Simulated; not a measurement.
# GaP: a line through a two-coordinate scan, part 2 of 2

Aim: follow the energy of GaP (F-43m, No. 216; 2 atoms in the cell) along one coordinate, amplitude of mode 4 (345 cm⁻¹), with the other held at amplitude of mode 5 (345 cm⁻¹) = 0.000 Å.

DFT PBE, scalar-relativistic, plane waves, PAW. The steps go on from the part before.

## (6) Changed: chi_scale 0.3, ecutwfc left out

Input file input.yaml:

```yaml
crystal:
  lattice:
    - [0.0, 2.752791938, 2.752791938]
    - [2.752791938, 0.0, 2.752791938]
    - [2.752791938, 2.752791938, 0.0]
  atoms:
    - { symbol: Ga, position: [-0.0084723484, 0.0084723484, 0.0084723484] }
    - { symbol: P, position: [0.7690715467, 0.7309284533, 0.7309284533] }
kpoints:
  mp_grid: { grid: [8, 8, 8] }
hamiltonian:
  xc: pbe
  pseudopotentials: { kind: paw, paw: { folder: soft_1 } }
scf:
  occupations: { method: gaussian, width: 0.05 }
  initial_density: { chi_scale: 0.3 }
output:
  forces: true
  eigenvalues: true
  stress: true
```

Command:

```
> dft run input.yaml --threads 1 --pin off --max-ram 2048MiB --backend cpu --events-out ev --progress --plain --runs-dir out
```

Output, shortened:

```text
Warning: RAYON_NUM_THREADS=1 ignored (pool sized by the plan → 1); use --threads N
[...]
Pseudopotentials: kind: paw
Pseudopotential: Ga, paw, valence charge 13, recommended cutoff 420 eV (normal), <dir>
Pseudopotential: P, paw, valence charge 5, recommended cutoff 420 eV (normal), <dir>
Functional definition: PBE
[...]
Crystal: 2 atoms, lattice volume = 41.721 Å³
Basis set: ecut = 420 eV, 869 PW (Γ), exchange–correlation on 54×54×54 points (8 copies of the dense FFT grid, shifted against one another)
Bands: 13, of which v1, the nominal top of the filled ones, is band 9 counted from 1 (8 counted from 0)
Symmetry: 4 space group operations
Space group: Imm2 (ITA 44), of the structure as read, at distance tolerance 3.5e-5 Å
k-points: 95 of 512 (time reversal used)
[...]
SCF iter   1: F=—  HF=-4539.631158 eV  |F-HF|=—  |Δ(HF+E_count)|=         —  Δρ=5.05e-2  dr2=6.48e-1  ethr=3.10e-3  ⟨swp⟩=6.2  Hψ=8529  notcnv=0
[...]
SCF iter   7: F=-4539.455718 eV  HF=-4539.455718 eV  |F-HF|=7.35e-8  |Δ(HF+E_count)|=   1.21e-6  Δρ=1.55e-5  dr2=6.00e-8  ethr=5.56e-10  ⟨swp⟩=7.9  Hψ=7389  notcnv=0
[...]
SCF converged after 7 iterations
Free energy (F): -4539.455718 eV
[...]
E sigma→0 (E₀):  -4539.455718 eV
Fermi energy:    7.574836 eV
[...]
--- Forces (eV/Å), atoms counted from 1 ---
  atom   1  Ga    -1.39537795    -0.00000000     0.00000000
  atom   2  P      1.39523202    -0.00000000    -0.00000000
[...]
--- Stress (GPa, compression-positive) ---
        0.191690       0.000000      -0.000000
        0.000000       1.063405      -3.939130
       -0.000000      -3.939130       1.063405
  P = ⅓ Tr σ = 0.7728 GPa (7.728 kbar)
--- Band table (eV; the first three rows and the last of 95) ---
  k-point 0: bands = ["-7.8537", "-7.8514", "-7.8155", "-7.7438", "-7.7414", "-5.5713", "6.2024", "6.7449", "7.0785", "8.2764", "10.4139", "10.5399", "10.9034"]
[...]
```

Run time: 7.1 s. Hardware: 1 thread of Intel Xeon Platinum 8259CL at 2.50GHz (Skylake/Cascade Lake), shared host; peak memory 0.37 GiB.

```
    run     ending  energy change  pressure (GPa)  gap (eV)  force (eV/Å)  cycles   time
 step 5  converged              0             0.8      0.99          1.40       7  5.5 s
variant  converged   0.0 meV/atom             0.8      0.99          1.40       7  7.1 s
```

Energy and cycle count are those of the reference, so the change (start) left the result and the number of cycles as they were.

## (7) Grid point (−0.070 Å, 0.000 Å)

Input file input.yaml:

```yaml
crystal:
  lattice:
    - [0.0, 2.752791938, 2.752791938]
    - [2.752791938, 0.0, 2.752791938]
    - [2.752791938, 2.752791938, 0.0]
  atoms:
    - { symbol: Ga, position: [-0.0056482323, 0.0056482323, 0.0056482323] }
    - { symbol: P, position: [0.7627143645, 0.7372856355, 0.7372856355] }
basis:
  ecutwfc: 420
kpoints:
  mp_grid: { grid: [8, 8, 8] }
hamiltonian:
  xc: pbe
  pseudopotentials: { kind: paw, paw: { folder: soft_1 } }
scf:
  occupations: { method: gaussian, width: 0.05 }
output:
  forces: true
  stress: true
  eigenvalues: true
```

Command:

```
> dft run input.yaml --threads 1 --pin off --max-ram 2048MiB --backend cpu --events-out ev --progress --plain --runs-dir out
```

Output, shortened:

```text
Warning: RAYON_NUM_THREADS=1 ignored (pool sized by the plan → 1); use --threads N
[...]
[... 4 set-up lines as earlier in the session ...]
[...]
Crystal: 2 atoms, lattice volume = 41.721 Å³
Basis set: ecut = 420 eV, 869 PW (Γ), exchange–correlation on 54×54×54 points (8 copies of the dense FFT grid, shifted against one another)
Bands: 13, of which v1, the nominal top of the filled ones, is band 9 counted from 1 (8 counted from 0)
[... 2 set-up lines as earlier in the session ...]
k-points: 95 of 512 (time reversal used)
[...]
SCF iter   1: F=—  HF=-4539.658095 eV  |F-HF|=—  |Δ(HF+E_count)|=         —  Δρ=4.53e-2  dr2=6.90e-1  ethr=3.10e-3  ⟨swp⟩=6.2  Hψ=8525  notcnv=0
[...]
SCF iter   7: F=-4539.514813 eV  HF=-4539.514813 eV  |F-HF|=1.77e-8  |Δ(HF+E_count)|=   6.60e-8  Δρ=5.63e-6  dr2=1.06e-8  ethr=5.56e-10  ⟨swp⟩=7.0  Hψ=7054  notcnv=0
[...]
SCF converged after 7 iterations
Free energy (F): -4539.514813 eV
[...]
E sigma→0 (E₀):  -4539.514813 eV
Fermi energy:    7.564294 eV
[...]
--- Forces (eV/Å), atoms counted from 1 ---
  atom   1  Ga    -0.94038579    -0.00000000     0.00000000
  atom   2  P      0.94036922    -0.00000000     0.00000000
[...]
--- Stress (GPa, compression-positive) ---
        0.107265      -0.000000      -0.000000
        0.000000       0.496548      -2.616109
       -0.000000      -2.616109       0.496548
  P = ⅓ Tr σ = 0.3668 GPa (3.668 kbar)
--- Band table (eV; the first three rows and the last of 95) ---
  k-point 0: bands = ["-7.8188", "-7.8159", "-7.7949", "-7.7168", "-7.7157", "-5.5709", "6.3764", "6.7191", "6.9687", "8.2782", "10.4532", "10.5677", "10.7882"]
[...]
```

Run time: 5.1 s. Hardware: 1 thread of Intel Xeon Platinum 8259CL at 2.50GHz (Skylake/Cascade Lake), shared host; peak memory 0.41 GiB.

On the map this point reads 0.048 eV.

## (8) Grid point (−0.035 Å, 0.000 Å)

input.yaml, as its differences from that of step 7:

```diff
@@ -6,4 +6,4 @@
   atoms:
-    - { symbol: Ga, position: [-0.0056482323, 0.0056482323, 0.0056482323] }
-    - { symbol: P, position: [0.7627143645, 0.7372856355, 0.7372856355] }
+    - { symbol: Ga, position: [-0.0028241161, 0.0028241161, 0.0028241161] }
+    - { symbol: P, position: [0.7563571822, 0.7436428178, 0.7436428178] }
 basis:
@@ -21 +21,5 @@
   eigenvalues: true
+  write_density: true
+  write_potential: true
+  elf: true
+  volumetric_format: npy
```

Command:

```
> dft run input.yaml --threads 1 --pin off --max-ram 2048MiB --backend cpu --events-out ev --progress --plain --runs-dir out
```

Output, shortened:

```text
Warning: RAYON_NUM_THREADS=1 ignored (pool sized by the plan → 1); use --threads N
[...]
[... 4 set-up lines as earlier in the session ...]
[...]
Crystal: 2 atoms, lattice volume = 41.721 Å³
Basis set: ecut = 420 eV, 869 PW (Γ), exchange–correlation on 54×54×54 points (8 copies of the dense FFT grid, shifted against one another)
Bands: 13, of which v1, the nominal top of the filled ones, is band 9 counted from 1 (8 counted from 0)
[... 2 set-up lines as earlier in the session ...]
k-points: 95 of 512 (time reversal used)
[...]
SCF iter   1: F=—  HF=-4539.691302 eV  |F-HF|=—  |Δ(HF+E_count)|=         —  Δρ=4.53e-2  dr2=6.84e-1  ethr=3.10e-3  ⟨swp⟩=6.3  Hψ=8542  notcnv=0
[...]
SCF iter   7: F=-4539.550580 eV  HF=-4539.550580 eV  |F-HF|=1.83e-8  |Δ(HF+E_count)|=   1.04e-7  Δρ=5.43e-6  dr2=9.84e-9  ethr=5.56e-10  ⟨swp⟩=11.8  Hψ=9965  notcnv=0
[...]
SCF converged after 7 iterations
Free energy (F): -4539.550580 eV
[...]
E sigma→0 (E₀):  -4539.550580 eV
Fermi energy:    7.530783 eV
[...]
--- Forces (eV/Å), atoms counted from 1 ---
  atom   1  Ga    -0.47326952    -0.00000000     0.00000000
  atom   2  P      0.47326100    -0.00000000     0.00000000
[...]
--- Stress (GPa, compression-positive) ---
        0.056491       0.000000      -0.000000
       -0.000000       0.154095      -1.305003
       -0.000000      -1.305003       0.154095
  P = ⅓ Tr σ = 0.1216 GPa (1.216 kbar)
--- Band table (eV; the first three rows and the last of 95) ---
  k-point 0: bands = ["-7.7969", "-7.7931", "-7.7849", "-7.7006", "-7.7003", "-5.5707", "6.5423", "6.7033", "6.8410", "8.2794", "10.5130", "10.5848", "10.6832"]
[...]
```

Run time: 8.2 s. Hardware: 1 thread of Intel Xeon Platinum 8259CL at 2.50GHz (Skylake/Cascade Lake), shared host; peak memory 0.41 GiB.

The maps below are laid out on this run's own conventional cell (a, b, c = 3.893, 3.893, 5.506 Å).

Density in a lattice plane of the grid's cell (edges 3.89 and 5.51 Å, at 0.000 of the third edge), which holds Ga and P.

Values in e/Å³, 12 rows by 8 columns:
```
 6.83  1.43  0.46  0.47  0.48  0.47  0.46  1.47
 0.42  0.38  0.54  0.75  0.55  0.76  0.54  0.38
 0.13  0.20  0.50  0.56  0.05  0.56  0.50  0.20
 0.06  0.11  0.32  0.59  0.46  0.59  0.32  0.11
 0.03  0.05  0.16  0.39  0.54  0.39  0.16  0.05
 0.02  0.03  0.06  0.14  0.19  0.14  0.06  0.03
 0.02  0.03  0.03  0.05  0.06  0.05  0.03  0.03
 0.05  0.05  0.03  0.03  0.02  0.03  0.03  0.05
 0.13  0.10  0.05  0.02  0.02  0.02  0.05  0.10
 0.47  0.29  0.10  0.04  0.02  0.04  0.10  0.29
 8.64  1.66  0.23  0.08  0.05  0.08  0.22  1.64
50.84  6.41  0.39  0.19  0.15  0.19  0.39  6.41
```
Columns run along the first of these edges and rows up along the second, over one cell in 8 and 12 even steps from the bottom left corner. Atoms in the plane (fractional): Ga at (0.00, 0.00), P at (0.50, 0.74).

ELF in the same plane.

Ten even steps from '0' (0.01) to '9' (0.91):
```
0012468888864210
1123699989996321
2236999767999632
2358997202799853
2358984000489853
1246874000478742
0125776545677521
0013578888875310
0001357787753100
0000134565431000
0000012232210000
0000000010000000
0000000000000000
1110000000000011
2221000000000122
2222100000001222
2222210000012222
0122221101122221
0012223222322210
4002245555542200
```
Columns run along the first of these edges and rows up along the second, over one cell in 16 and 20 even steps from the bottom left corner. Atoms in the plane (fractional): Ga at (0.00, 0.00), P at (0.50, 0.74).

Both are smooth fields of the valence electrons: close to the nuclei they are not physical.

Maxima of ELF outside the ion cores: 0.91 on the P–Ga line, 0.9 Å from P.

On the map this point reads 0.012 eV.

## (9) What came out

What follows sums up all 2 parts.

| amplitude of mode 4 (345 cm⁻¹), largest displacement (Å) | step | energy (eV) | slope (eV per Å) | pressure (GPa) | band gap on the k-mesh (eV) | largest force on an atom (eV/Å) |
| --- | --- | --- | --- | --- | --- | --- |
| −0.175 | 3 | 0.292 | −3.2 | 2.05 | 0.56 | 2.25 |
| −0.140 | 4 | 0.188 | −2.6 | 1.33 | 0.77 | 1.83 |
| −0.105 | 5 | 0.107 | −2.0 | 0.77 | 0.99 | 1.40 |
| −0.070 | 7 | 0.048 | −1.4 | 0.37 | 1.19 | 0.94 |
| −0.035 | 8 | 0.012 | −0.7 | 0.12 | 1.38 | 0.47 |
| 0.000 | – | 0.000 | 0.0 | 0.04 | 1.58 | 0.00 |
| 0.035 | – | 0.012 | 0.7 | 0.12 | 1.38 | 0.47 |
| 0.070 | – | 0.048 | 1.4 | 0.37 | 1.19 | 0.94 |
| 0.105 | – | 0.107 | 2.0 | 0.77 | 0.99 | 1.40 |
| 0.140 | – | 0.188 | 2.6 | 1.33 | 0.77 | 1.83 |
| 0.175 | – | 0.292 | 3.2 | 2.05 | 0.56 | 2.25 |

Energies count from the relaxed high-symmetry cell. Rows without a step come from runs not printed here or follow by symmetry. Slopes come from the forces (and the stress, where the cell changes), not from differences of energies.

```
                                                              run       outcome
step 6, run with chi_scale 0.3, ecutwfc left out (against step 5)  0.0 meV/atom
```

In words: Along the line the energy is lowest at 0.000 Å, 0.000 eV from the zero. Energies and slopes round the minimum, fitted together, put the minimum at 0.0000 Å, with a curvature of about 20 eV per Å². The highest point computed, at −0.175 Å, lies 0.292 eV above the lowest. This is one cut through a surface in two coordinates; it holds the lowest point sampled, which need not be a minimum. A rigid map gives upper bounds: relaxing the other coordinates can only lower a point.

The gaps are Kohn-Sham values of a semilocal functional, not quasiparticle or optical gaps. Such gaps usually fall short of the measured ones.
